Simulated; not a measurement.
# BaTiO3: scans of the energy surface, part 2 of 3

Aim: for BaTiO3, disturb the structure and relax it again and break the symmetry and see whether a relaxation comes back.

DFT r2SCAN, scalar-relativistic, plane waves, PAW. Earlier steps stand in the parts before.

## Step 5: Relaxing from there

File input.yaml:

```yaml
crystal:
  lattice:
    - [2.8400536804, 1.6397057569, 2.3314328329]
    - [-2.8400536804, 1.6397057569, 2.3314328329]
    - [0.0, -3.2794115138, 2.3314328329]
  atoms:
    - { symbol: Ba, position: [0.0122363746, 0.0114803363, 0.0122658536] }
    - { symbol: Ti, position: [0.5190421016, 0.4945835956, 0.535852265] }
    - { symbol: O, position: [0.4723804957, 0.5128495258, 0.9508287212] }
    - { symbol: O, position: [0.5167081648, 0.9728115094, 0.4905999888] }
    - { symbol: O, position: [0.9583328631, 0.4869750326, 0.4891531711] }
basis:
  ecutwfc: 500
kpoints:
  mp_grid: { grid: [6, 6, 6] }
hamiltonian:
  xc: r2scan
scf:
  occupations: { method: gaussian, width: 0.05 }
output:
  forces: true
  stress: true
  eigenvalues: true
relax:
  adjacent_minimum: "off"
  f_tol: 0.01
  max_steps: 80
  cell: { stress_tol: 0.1 }
```

Command:

```console
$ dft run input.yaml --threads 1 --pin off --max-ram 2560MiB --backend cpu --events-out ev --progress --plain --runs-dir out
```

What it wrote:

```text
Warning: RAYON_NUM_THREADS=1 ignored (pool sized by the plan → 1); use --threads N
Engine: dft, aarch64-unknown-linux-gnu
Pseudopotentials: kind: paw
Pseudopotential: Ba, paw, valence charge 10, recommended cutoff 500 eV (meta_gga), Ba.paw
Pseudopotential: Ti, paw, valence charge 12, recommended cutoff 500 eV (meta_gga), Ti.paw
Pseudopotential: O, paw, valence charge 6, recommended cutoff 500 eV (meta_gga), O.paw
Functional definition: r2SCAN
  parameter k0 = 0.174
  parameter k1 = 0.065
  parameter a1 = 4.9479
  exchange = r2scan_x(k0 = k0, k1 = k1, a1 = a1)
  correlation = r2scan_c
Crystal: 5 atoms, lattice volume = 65.143 Å³
Basis set: ecut = 500 eV, 1659 PW (Γ), exchange–correlation on 120×120×120 points (64 copies of the dense FFT grid, shifted against one another)
Bands: 25, of which v1, the nominal top of the filled ones, is band 20 counted from 1 (19 counted from 0)
Symmetry: 1 space group operations
Space group: P1 (ITA 1), of the structure as read, at distance tolerance 4.0e-5 Å
k-points: 112 of 216 (time reversal used)
Non-local potential: Ba, projectors of the file, l = 0: 3, l = 1: 2, l = 2: 2, l = 3: 2
Non-local potential: Ti, projectors of the file, l = 0: 3, l = 1: 2, l = 2: 3, l = 3: 1
Non-local potential: O, projectors of the file, l = 0: 2, l = 1: 2, l = 2: 1
PAW form: soft (Blöchl's): semilocal exchange-correlation on the pseudo side does not see the compensation charge
PAW frozen core: Ba, regenerated for the run's functional (the file was generated under x = pbe(κ = 0.804, μ = 0.2195149727645171), c = pbe(β = 0.06672455060314922))
PAW frozen core: Ti, regenerated for the run's functional (the file was generated under x = pbe(κ = 0.804, μ = 0.2195149727645171), c = pbe(β = 0.06672455060314922))
PAW frozen core: O, regenerated for the run's functional (the file was generated under x = pbe(κ = 0.804, μ = 0.2195149727645171), c = pbe(β = 0.06672455060314922))
PAW one-centre angular grid: Ba, 302 points (default); XC on 160 Gauss nodes
PAW one-centre angular grid: Ti, 590 points (default); XC on 160 Gauss nodes
PAW one-centre angular grid: O, 302 points (default); XC on 160 Gauss nodes
Initial density: superposition of atomic densities (neutral atoms: chi_scale 0, normalization atom), corrected by the library's trained network
Initial wavefunctions: pseudopotential atomic-orbital guess
Functional: x = r2scan, c = r2scan; τ floored in thin density (d = 2e-4 eV/Å³)
SCF iter   1: F=—  HF=-10183.267418 eV  |F-HF|=—  |Δ(HF+E_count)|=         —  Δρ=2.03e-2  dr2=3.29e-1  dr2_τ=2.91e-1  ethr=1.77e-3  ⟨swp⟩=6.1  Hψ=14207  notcnv=0
preconditioner: auto → Resta (q_TF=auto, 2.515 Å⁻¹)  ε∞=4.6  [insulator: Δε(μ)=3.455 eV  Ē_g=13.748 eV  σ=0.050 eV  W_gap=1.00  n_scr=18 (ndim 8)  ℏωp=26.0 eV  f_vac=0.000  D(μ)=0.00/eV (n_scr^D=0)  ε∞_Penn≈4.6]
SCF iter   2: F=—  HF=-10183.380439 eV  |F-HF|=—  |Δ(HF+E_count)|=   1.13e-1  Δρ=9.87e-3  dr2=3.52e-2  dr2_τ=1.68e-2  ethr=8.22e-4  ⟨swp⟩=3.4  Hψ=6437  notcnv=0  defer=112
SCF iter   3: F=—  HF=-10183.375829 eV  |F-HF|=—  |Δ(HF+E_count)|=   4.61e-3  Δρ=3.48e-3  dr2=5.03e-3  dr2_τ=4.23e-4  ethr=8.81e-5  ⟨swp⟩=2.0  Hψ=4231  notcnv=0  defer=112
SCF iter   4: F=—  HF=-10183.375199 eV  |F-HF|=—  |Δ(HF+E_count)|=   6.30e-4  Δρ=1.27e-3  dr2=6.54e-4  dr2_τ=1.22e-4  ethr=1.26e-5  ⟨swp⟩=2.0  Hψ=4798  notcnv=0  defer=112
SCF iter   5: F=—  HF=-10183.375112 eV  |F-HF|=—  |Δ(HF+E_count)|=   8.69e-5  Δρ=3.05e-4  dr2=4.11e-5  dr2_τ=5.25e-6  ethr=1.63e-6  ⟨swp⟩=2.1  Hψ=4040  notcnv=0  defer=112
SCF iter   6: F=—  HF=-10183.375119 eV  |F-HF|=—  |Δ(HF+E_count)|=   7.23e-6  Δρ=1.58e-4  dr2=1.38e-5  dr2_τ=2.12e-6  ethr=1.03e-7  ⟨swp⟩=2.0  Hψ=4316  notcnv=0  defer=112
SCF iter   7: F=—  HF=-10183.375117 eV  |F-HF|=—  |Δ(HF+E_count)|=   1.67e-6  Δρ=4.77e-5  dr2=1.60e-6  dr2_τ=8.70e-8  ethr=3.45e-8  ⟨swp⟩=2.0  Hψ=4118  notcnv=0  defer=112
SCF iter   8: F=—  HF=-10183.375117 eV  |F-HF|=—  |Δ(HF+E_count)|=   3.08e-8  Δρ=1.53e-5  dr2=1.72e-7  dr2_τ=1.04e-8  ethr=3.99e-9  ⟨swp⟩=2.4  Hψ=4332  notcnv=0  defer=112
SCF iter   9: F=-10183.375117 eV  HF=-10183.375117 eV  |F-HF|=9.35e-9  |Δ(HF+E_count)|=   2.29e-8  Δρ=4.02e-6  dr2=1.14e-8  dr2_τ=2.48e-10  ethr=2.50e-10  ⟨swp⟩=9.8  Hψ=12570  notcnv=0
SCF 1 converged in 9 iterations: F = -10183.375117 eV  dr2 = 1.14e-8
relax step   1: F+E_penalty+E_count = -10183.37511722 eV  Δ(F+E_penalty+E_count) = +0.000e0 eV  max|allowed force component| = 3.217e0 eV/Å  Δτ_max = 0.0000 Å  P = +9.073 GPa  Ω = 65.143 Å³  (9 SCF iters, dr2 threshold 1.00e-7 eV, accepted)
Crystal: 5 atoms, lattice volume = 66.521 Å³
Basis set: ecut = 500 eV, 1715 PW (Γ), exchange–correlation on 120×120×120 points (64 copies of the dense FFT grid, shifted against one another)
Initial density: handed on by an earlier stage of this run
Initial wavefunctions: those handed on with the density
iter 1 solved again at ethr=5.89e-4 eV; its pass at ethr=3.10e-3 eV (dr2=2.36e-1 eV) is discarded
SCF iter   1: F=—  HF=-10183.163578 eV  |F-HF|=—  |Δ(HF+E_count)|=         —  Δρ=2.11e-2  dr2=2.38e-1  dr2_τ=3.42e0  ethr=5.89e-4  ⟨swp⟩=1.0  Hψ=16862  notcnv=0
preconditioner: auto → Resta (q_TF=auto, 2.507 Å⁻¹)  ε∞=4.9  [insulator: Δε(μ)=3.117 eV  Ē_g=13.027 eV  σ=0.050 eV  W_gap=1.00  n_scr=18 (ndim 8)  ℏωp=25.8 eV  f_vac=0.000  D(μ)=0.00/eV (n_scr^D=0)  ε∞_Penn≈4.9]
SCF iter   2: F=—  HF=-10183.564192 eV  |F-HF|=—  |Δ(HF+E_count)|=   4.01e-1  Δρ=1.09e-2  dr2=6.64e-2  dr2_τ=4.47e-3  ethr=5.89e-4  ⟨swp⟩=2.4  Hψ=5359  notcnv=0  defer=1
SCF iter   3: F=—  HF=-10183.558577 eV  |F-HF|=—  |Δ(HF+E_count)|=   5.61e-3  Δρ=3.41e-3  dr2=6.16e-3  dr2_τ=7.81e-4  ethr=1.66e-4  ⟨swp⟩=2.3  Hψ=4750  notcnv=0  defer=2
SCF iter   4: F=—  HF=-10183.558826 eV  |F-HF|=—  |Δ(HF+E_count)|=   2.50e-4  Δρ=1.72e-3  dr2=1.93e-3  dr2_τ=2.26e-4  ethr=1.54e-5  ⟨swp⟩=2.0  Hψ=4853  notcnv=0  defer=6
SCF iter   5: F=—  HF=-10183.558883 eV  |F-HF|=—  |Δ(HF+E_count)|=   5.64e-5  Δρ=8.27e-4  dr2=4.03e-4  dr2_τ=3.84e-5  ethr=4.82e-6  ⟨swp⟩=2.0  Hψ=4349  notcnv=0  defer=6
SCF iter   6: F=—  HF=-10183.558941 eV  |F-HF|=—  |Δ(HF+E_count)|=   5.79e-5  Δρ=2.66e-4  dr2=3.39e-5  dr2_τ=2.93e-6  ethr=1.01e-6  ⟨swp⟩=2.2  Hψ=4607  notcnv=0  defer=6
SCF iter   7: F=—  HF=-10183.558952 eV  |F-HF|=—  |Δ(HF+E_count)|=   1.12e-5  Δρ=5.45e-5  dr2=1.58e-6  dr2_τ=1.46e-7  ethr=8.47e-8  ⟨swp⟩=2.0  Hψ=4110  notcnv=0  defer=6
SCF iter   8: F=—  HF=-10183.558952 eV  |F-HF|=—  |Δ(HF+E_count)|=   4.50e-7  Δρ=3.04e-5  dr2=5.06e-7  dr2_τ=7.16e-8  ethr=1.25e-9  ⟨swp⟩=6.4  Hψ=14762  notcnv=0
SCF iter   9: F=-10183.558952 eV  HF=-10183.558952 eV  |F-HF|=5.48e-9  |Δ(HF+E_count)|=   4.97e-8  Δρ=4.90e-6  dr2=1.04e-8  dr2_τ=9.40e-10  ethr=1.25e-9  ⟨swp⟩=4.4  Hψ=9758  notcnv=0
SCF 2 converged in 9 iterations: F = -10183.558952 eV  dr2 = 1.04e-8
relax step   2: F+E_penalty+E_count = -10183.55895230 eV  Δ(F+E_penalty+E_count) = -1.838e-1 eV  max|allowed force component| = 1.939e0 eV/Å  Δτ_max = 0.1939 Å  P = +1.654 GPa  Ω = 66.521 Å³  energy of the carried Pulay correction = -7.037e-4 eV  (9 SCF iters, dr2 threshold 5.00e-7 eV, accepted)
Crystal: 5 atoms, lattice volume = 66.806 Å³
Basis set: ecut = 500 eV, 1725 PW (Γ), exchange–correlation on 120×120×120 points (64 copies of the dense FFT grid, shifted against one another)
iter 1 solved again at ethr=1.98e-4 eV; its pass at ethr=3.10e-3 eV (dr2=7.93e-2 eV) is discarded
SCF iter   1: F=—  HF=-10183.627909 eV  |F-HF|=—  |Δ(HF+E_count)|=         —  Δρ=1.12e-2  dr2=8.03e-2  dr2_τ=7.44e-1  ethr=1.98e-4  ⟨swp⟩=1.0  Hψ=15196  notcnv=0
preconditioner: auto → Resta (q_TF=auto, 2.505 Å⁻¹)  ε∞=4.9  [insulator: Δε(μ)=3.008 eV  Ē_g=13.018 eV  σ=0.050 eV  W_gap=1.00  n_scr=18 (ndim 8)  ℏωp=25.7 eV  f_vac=0.000  D(μ)=0.00/eV (n_scr^D=0)  ε∞_Penn≈4.9]
SCF iter   2: F=—  HF=-10183.774800 eV  |F-HF|=—  |Δ(HF+E_count)|=   1.47e-1  Δρ=5.92e-3  dr2=2.08e-2  dr2_τ=1.51e-3  ethr=1.98e-4  ⟨swp⟩=2.4  Hψ=5457  notcnv=0  defer=1
SCF iter   3: F=—  HF=-10183.773902 eV  |F-HF|=—  |Δ(HF+E_count)|=   8.98e-4  Δρ=4.49e-3  dr2=1.36e-2  dr2_τ=1.61e-3  ethr=5.20e-5  ⟨swp⟩=2.1  Hψ=4818  notcnv=0  defer=2
SCF iter   4: F=—  HF=-10183.771656 eV  |F-HF|=—  |Δ(HF+E_count)|=   2.25e-3  Δρ=8.10e-4  dr2=4.37e-4  dr2_τ=3.19e-5  ethr=3.40e-5  ⟨swp⟩=2.1  Hψ=4368  notcnv=0  defer=3
SCF iter   5: F=—  HF=-10183.771816 eV  |F-HF|=—  |Δ(HF+E_count)|=   1.60e-4  Δρ=3.72e-4  dr2=6.37e-5  dr2_τ=1.13e-5  ethr=1.09e-6  ⟨swp⟩=2.0  Hψ=4598  notcnv=0  defer=3
SCF iter   6: F=—  HF=-10183.771818 eV  |F-HF|=—  |Δ(HF+E_count)|=   2.17e-6  Δρ=1.66e-4  dr2=1.25e-5  dr2_τ=2.04e-6  ethr=1.59e-7  ⟨swp⟩=2.0  Hψ=4384  notcnv=0  defer=3
SCF iter   7: F=—  HF=-10183.771819 eV  |F-HF|=—  |Δ(HF+E_count)|=   1.45e-6  Δρ=4.50e-5  dr2=6.93e-7  dr2_τ=1.37e-7  ethr=3.13e-8  ⟨swp⟩=2.0  Hψ=4340  notcnv=0  defer=3
SCF iter   8: F=-10183.771820 eV  HF=-10183.771820 eV  |F-HF|=3.12e-8  |Δ(HF+E_count)|=   3.79e-7  Δρ=1.17e-5  dr2=4.55e-8  dr2_τ=7.67e-9  ethr=1.25e-9  ⟨swp⟩=4.9  Hψ=11894  notcnv=0
SCF 3 converged in 8 iterations: F = -10183.771820 eV  dr2 = 4.55e-8
relax step   3: F+E_penalty+E_count = -10183.77181978 eV  Δ(F+E_penalty+E_count) = -2.129e-1 eV  max|allowed force component| = 9.480e-1 eV/Å  Δτ_max = 0.1135 Å  P = +0.099 GPa  Ω = 66.806 Å³  energy of the carried Pulay correction = -8.478e-4 eV  (8 SCF iters, dr2 threshold 5.00e-7 eV, accepted)
[... 13 lines left out ...]
relax step   4: F+E_penalty+E_count = -10183.79662967 eV  Δ(F+E_penalty+E_count) = -2.481e-2 eV  max|allowed force component| = 1.544e-1 eV/Å  Δτ_max = 0.1851 Å  P = +0.894 GPa  Ω = 63.476 Å³  energy of the carried Pulay correction = +8.714e-4 eV  (8 SCF iters, dr2 threshold 5.00e-7 eV, accepted)
[... 13 lines left out ...]
relax step   5: F+E_penalty+E_count = -10183.83406425 eV  Δ(F+E_penalty+E_count) = -3.743e-2 eV  max|allowed force component| = 9.799e-2 eV/Å  Δτ_max = 0.1233 Å  P = -0.123 GPa  Ω = 65.453 Å³  energy of the carried Pulay correction = -1.596e-4 eV  (8 SCF iters, dr2 threshold 5.00e-7 eV, accepted)
[... 12 lines left out ...]
relax step   6: F+E_penalty+E_count = -10183.83745700 eV  Δ(F+E_penalty+E_count) = -3.393e-3 eV  max|allowed force component| = 1.562e-2 eV/Å  Δτ_max = 0.0502 Å  P = +0.026 GPa  Ω = 65.168 Å³  energy of the carried Pulay correction = -1.321e-5 eV  (7 SCF iters, dr2 threshold 5.00e-7 eV, accepted)
[... 12 lines left out ...]
relax step   7: F+E_penalty+E_count = -10183.83751703 eV  Δ(F+E_penalty+E_count) = -6.003e-5 eV  max|allowed force component| = 1.985e-3 eV/Å  Δτ_max = 0.0071 Å  P = -0.034 GPa  Ω = 65.163 Å³  energy of the carried Pulay correction = -1.022e-5 eV  (7 SCF iters, dr2 threshold 1.52e-8 eV, accepted)
Initial wavefunctions: pseudopotential atomic-orbital guess (no wavefunctions were taken with the density)
iter 1 solved again at ethr=2.90e-8 eV; its pass at ethr=3.10e-3 eV (dr2=1.16e-5 eV) is discarded
SCF iter   1: F=—  HF=-10183.837527 eV  |F-HF|=—  |Δ(HF+E_count)|=         —  Δρ=2.24e-5  dr2=8.22e-9  dr2_τ=9.90e-10  ethr=2.90e-8  ⟨swp⟩=3.0  Hψ=22087  notcnv=0
preconditioner: auto → Resta (q_TF=auto, 2.515 Å⁻¹)  ε∞=5.1  [insulator: Δε(μ)=2.867 eV  Ē_g=12.785 eV  σ=0.050 eV  W_gap=1.00  n_scr=18 (ndim 8)  ℏωp=26.0 eV  f_vac=0.000  D(μ)=0.00/eV (n_scr^D=0)  ε∞_Penn≈5.1]
SCF iter   2: F=—  HF=-10183.837527 eV  |F-HF|=—  |Δ(HF+E_count)|=   4.18e-7  Δρ=1.14e-5  dr2=2.30e-9  dr2_τ=4.35e-8  ethr=2.06e-11  ⟨swp⟩=2.3  Hψ=4889  notcnv=0
SCF iter   3: F=—  HF=-10183.837528 eV  |F-HF|=—  |Δ(HF+E_count)|=   2.64e-7  Δρ=1.17e-6  dr2=7.66e-10  dr2_τ=1.48e-10  ethr=5.76e-12  ⟨swp⟩=2.0  Hψ=4592  notcnv=0
SCF iter   4: F=-10183.837528 eV  HF=-10183.837528 eV  |F-HF|=1.09e-10  |Δ(HF+E_count)|=  4.91e-11  Δρ=3.22e-7  dr2=3.19e-11  dr2_τ=2.16e-11  ethr=1.00e-12  ⟨swp⟩=3.4  Hψ=11312  notcnv=0
SCF 8 converged in 4 iterations: F = -10183.837528 eV  dr2 = 3.19e-11
relax step   8: F+E_penalty+E_count = -10183.83752762 eV  Δ(F+E_penalty+E_count) = -1.059e-5 eV  max|allowed force component| = 1.964e-3 eV/Å  Δτ_max = 0.0000 Å  P = -0.048 GPa  Ω = 65.163 Å³  stress off target by 6.24e-2 GPa  SCF on the basis re-selected at this cell (its energy is not comparable with the rows above)  (4 SCF iters)
basis re-selected at this cell: Δ(F+E_penalty+E_count) = -1.059e-5 eV, ΔP = -0.015 GPa vs the last step (what re-selecting the basis moved, of the pressure what is left beyond the Pulay correction that the steps carried, after the strain that the cell walked since its last selection, with what the two solves' SCF thresholds leave and, on support functions, any second-order correction that the steps lacked; it is no measure of the basis error at this ecutwfc). This SCF's stress stands 6.24e-2 GPa from its target on what of the cell is left free (relax.cell.stress_tol is 1.00e-1 GPa) and its largest allowed force component is 1.96e-3 eV/Å (relax.f_tol is 1.00e-2 eV/Å): within both
SCF converged after 4 iterations
Free energy (F): -10183.837528 eV
Harris-Foulkes:  -10183.837528 eV  (|F-HF|=1.09e-10)
Internal energy: -10183.837528 eV  (E = F + TS)
E sigma→0 (E₀):  -10183.837528 eV
Fermi energy:    11.133458 eV
--- Per-component energies (eV) ---
  E_band       = -181.993791
  E_kinetic    = 974.119991
  E_local      = -2140.085633  (includes V_loc(G=0)·N_el)
  E_nonlocal   = 199.850818
  E_hartree    = 836.465195
  E_xc         = -475.235548
  E_vxc        = -604.257099  (∫ρ·V_xc dr)
  E_paw        = -6785.305839  (= ΣΔE_a)
  E_vpaw       = -321.421091  (= ΣTr[D̂ρ^β])
  E_aug_tail   = 0.003177  (compensation charges beyond the density's cutoff)
  E_vtau       = 36.865608  (kinetic-family band-sum trace: ∫τ·v_τ [+ j·A + Jᵃ·Aᵃ] dr)
  E_ewald      = -2793.370824
  E_core_change = -0.278864  (= ΣΔE_core)
  E_smearing   = -0.000000  (= −TS)
  E_closure    = 0.000000  (closes the sum)
  Σ components = -10183.837528   (vs F -10183.837528, Δ=0.00e0)
--- Forces (eV/Å), atoms counted from 1 ---
  atom   1  Ba     0.00007664    -0.00031388    -0.00017107
  atom   2  Ti    -0.00026200    -0.00084239     0.00187288
  atom   3  O      0.00018422     0.00196330    -0.00060412
  atom   4  O      0.00107227    -0.00032930    -0.00047336
  atom   5  O     -0.00107107    -0.00047991    -0.00068609
  max |Σ_I F_I| component: 6.18e-5 eV/Å
--- Stress (GPa, compression-positive) ---
       -0.042895       0.001107       0.000026
        0.001107      -0.057406       0.009424
        0.000026       0.009425      -0.044434
  P = ⅓ Tr σ = -0.0482 GPa (-0.482 kbar)
--- Band table (eV; the first three rows and the last of 112) ---
  k-point 0: bands = ["-48.7916", "-23.9850", "-23.9845", "-23.9815", "-15.6250", "-8.0129", "-7.3889", "-7.3886", "-0.3953", "-0.3944", "-0.3941", "7.4692", "7.4697", "7.4754", "8.3411", "8.3418", "8.6156", "9.1529", "9.2753", "9.2755", "12.5671", "12.5692", "12.7233", "14.5723", "14.5725"]
  k-point 1: bands = ["-48.7913", "-23.9976", "-23.9841", "-23.9817", "-15.5953", "-8.0297", "-7.3814", "-7.3611", "-0.3563", "-0.3553", "-0.3041", "7.0209", "7.4007", "7.4169", "8.1009", "8.1227", "8.4612", "8.7604", "9.1631", "9.2101", "12.6042", "12.9020", "12.9337", "14.5689", "15.1892"]
  k-point 2: bands = ["-48.7909", "-24.0241", "-23.9831", "-23.9808", "-15.5348", "-8.1402", "-7.3667", "-7.2144", "-0.2782", "-0.2730", "-0.1242", "6.1910", "7.1883", "7.2063", "7.7933", "7.8059", "8.1670", "8.2931", "8.8836", "8.9525", "12.6766", "13.5045", "13.6239", "14.5542", "15.9711"]
  k-point 111: bands = ["-48.7890", "-24.0327", "-24.0324", "-24.0288", "-15.3629", "-7.1913", "-7.1755", "-7.1749", "-1.0729", "-1.0721", "-1.0621", "5.3849", "6.0312", "6.0324", "7.3504", "7.3516", "7.4017", "9.6766", "9.6779", "9.6999", "14.3726", "14.5496", "14.5507", "16.9549", "16.9567"]
--- Relaxed structure (7 steps of the walk, 7 accepted, 1 SCFs on fresh bases) ---
  F+E_penalty+E_count = -10183.83752762 eV   max|allowed force component| = 1.964e-3 eV/Å   (the final SCF, on the basis selected at the relaxed cell)
  cell:  # Å, volume = 65.1626 Å³
    - [2.8400827893420195, 1.6396673668923212, 2.3314333989486404]
    - [-2.840047511516692, 1.6396714340634801, 2.33138756452437]
    - [2.1161186209062936e-5, -3.280430673056972, 2.332178399621517]
  atoms:
    - { symbol: Ba, position: [0.002787177544150528, 0.0027829951032765305, 0.0028331605766962614] }
    - { symbol: Ti, position: [0.5162322954542772, 0.5162145248501215, 0.5163579017266701] }
    - { symbol: O, position: [0.489768299625839, 0.48977749547608124, 0.9800583958771769] }
    - { symbol: O, position: [0.489734004876212, 0.9801837605042455, 0.4897243469452335] }
    - { symbol: O, position: [0.9801782222995216, 0.4897412237662752, 0.4897261945742236] }
```

Run time: 7.1 min. Hardware: 1 thread of Arm Neoverse V1, shared host; peak memory 0.56 GiB.

Relaxation path:

```csv
step,energy from step 1 (eV/cell),largest force component (eV/Å),pressure (GPa),volume (Å³)
1,0.0000,3.2168,9.07,65.14
2,-0.1838,1.9392,1.65,66.52
3,-0.3967,0.9480,0.10,66.81
4,-0.4215,0.1544,0.89,63.48
5,-0.4589,0.0980,-0.12,65.45
6,-0.4623,0.0156,0.03,65.17
7,-0.4624,0.0020,-0.03,65.16
8,-0.4624,0.0020,-0.05,65.16
```

Step 1 is the start. Step 8 repeats the geometry before it on a plane-wave basis chosen anew for that cell, so its energy need not be comparable with the rows above.

|  | before | after | change |
| --- | --- | --- | --- |
| a (Å) | 4.024 | 4.024 | 0.0 % |
| b (Å) | 4.024 | 4.024 | 0.0 % |
| c (Å) | 4.024 | 4.025 | 0.0 % |
| volume (Å³/atom) | 13.03 | 13.03 | 0.0 % |
| shortest distance (Å) | 1.681 | 1.872 | +11.3 % |
| space group (0.01 Å) | P1 | R3m | changed |

## Step 6: The disturbance

Cell sheared at random, sigma 0.01, atoms nudged by 0.01 Å. Displacements in the unstrained cell, with the mean shift removed:

```tsv
atom	ux (Å)	uy (Å)	uz (Å)
Ba1	0.006	-0.005	-0.013
Ti2	-0.007	0.005	0.003
O3	-0.006	0.001	0.014
O4	0.002	0.000	0.000
O5	0.005	-0.001	-0.003
```

Strain (xx, yy, zz, yz, xz, xy; engineering shear): (-0.0094, -0.0102, 0.0196, -0.0160, -0.0121, 0.0071).

## Step 7: The disturbed cell, one point

File input.yaml:

```yaml
crystal:
  lattice:
    - [2.8050327047, 1.614232546, 2.3467695271]
    - [-2.8217870974, 1.5942007535, 2.3812674628]
    - [-0.0257252375, -3.2645424885, 2.4034803053]
  atoms:
    - { symbol: Ba, position: [0.0013913844, -0.0007338353, 0.0019318794] }
    - { symbol: Ti, position: [0.516038539, 0.5183398599, 0.5156233479] }
    - { symbol: O, position: [0.4907924142, 0.4929595815, 0.9820569477] }
    - { symbol: O, position: [0.4900777002, 0.9797459662, 0.4896340417] }
    - { symbol: O, position: [0.9803999619, 0.4883884275, 0.489453783] }
basis:
  ecutwfc: 500
kpoints:
  mp_grid: { grid: [6, 6, 6] }
hamiltonian:
  xc: r2scan
scf:
  occupations: { method: gaussian, width: 0.05 }
output:
  forces: true
  stress: true
  eigenvalues: true
```

Command:

```console
$ dft run input.yaml --threads 1 --pin off --max-ram 2560MiB --backend cpu --events-out ev --progress --plain --runs-dir out
```

What it wrote, cut to the lines that bear on the results:

```text
Warning: RAYON_NUM_THREADS=1 ignored (pool sized by the plan → 1); use --threads N
[...]
[... 5 set-up lines as earlier in the session ...]
[...]
Crystal: 5 atoms, lattice volume = 65.117 Å³
[...]
  atom   2  Ti    -0.01876931    -0.20358061     0.03708755
  atom   3  O      0.05118269     0.05230515    -0.17096740
  atom   4  O     -0.08764725     0.04660073    -0.01006017
  atom   5  O      0.12166377     0.05704140     0.03671039
[...]
--- Stress (GPa, compression-positive) ---
        2.508813      -1.081140       1.076593
       -1.081140       2.852504       1.806863
        1.076593       1.806863      -4.239803
  P = ⅓ Tr σ = 0.3738 GPa (3.738 kbar)
--- Band table (eV; the first three rows and the last of 112) ---
[... band rows left out ...]
[...]
```

Wall time 50 s (1 thread of Arm Neoverse V1, shared host); peak memory 0.53 GiB.

(Part 2 of 3 ends here.)
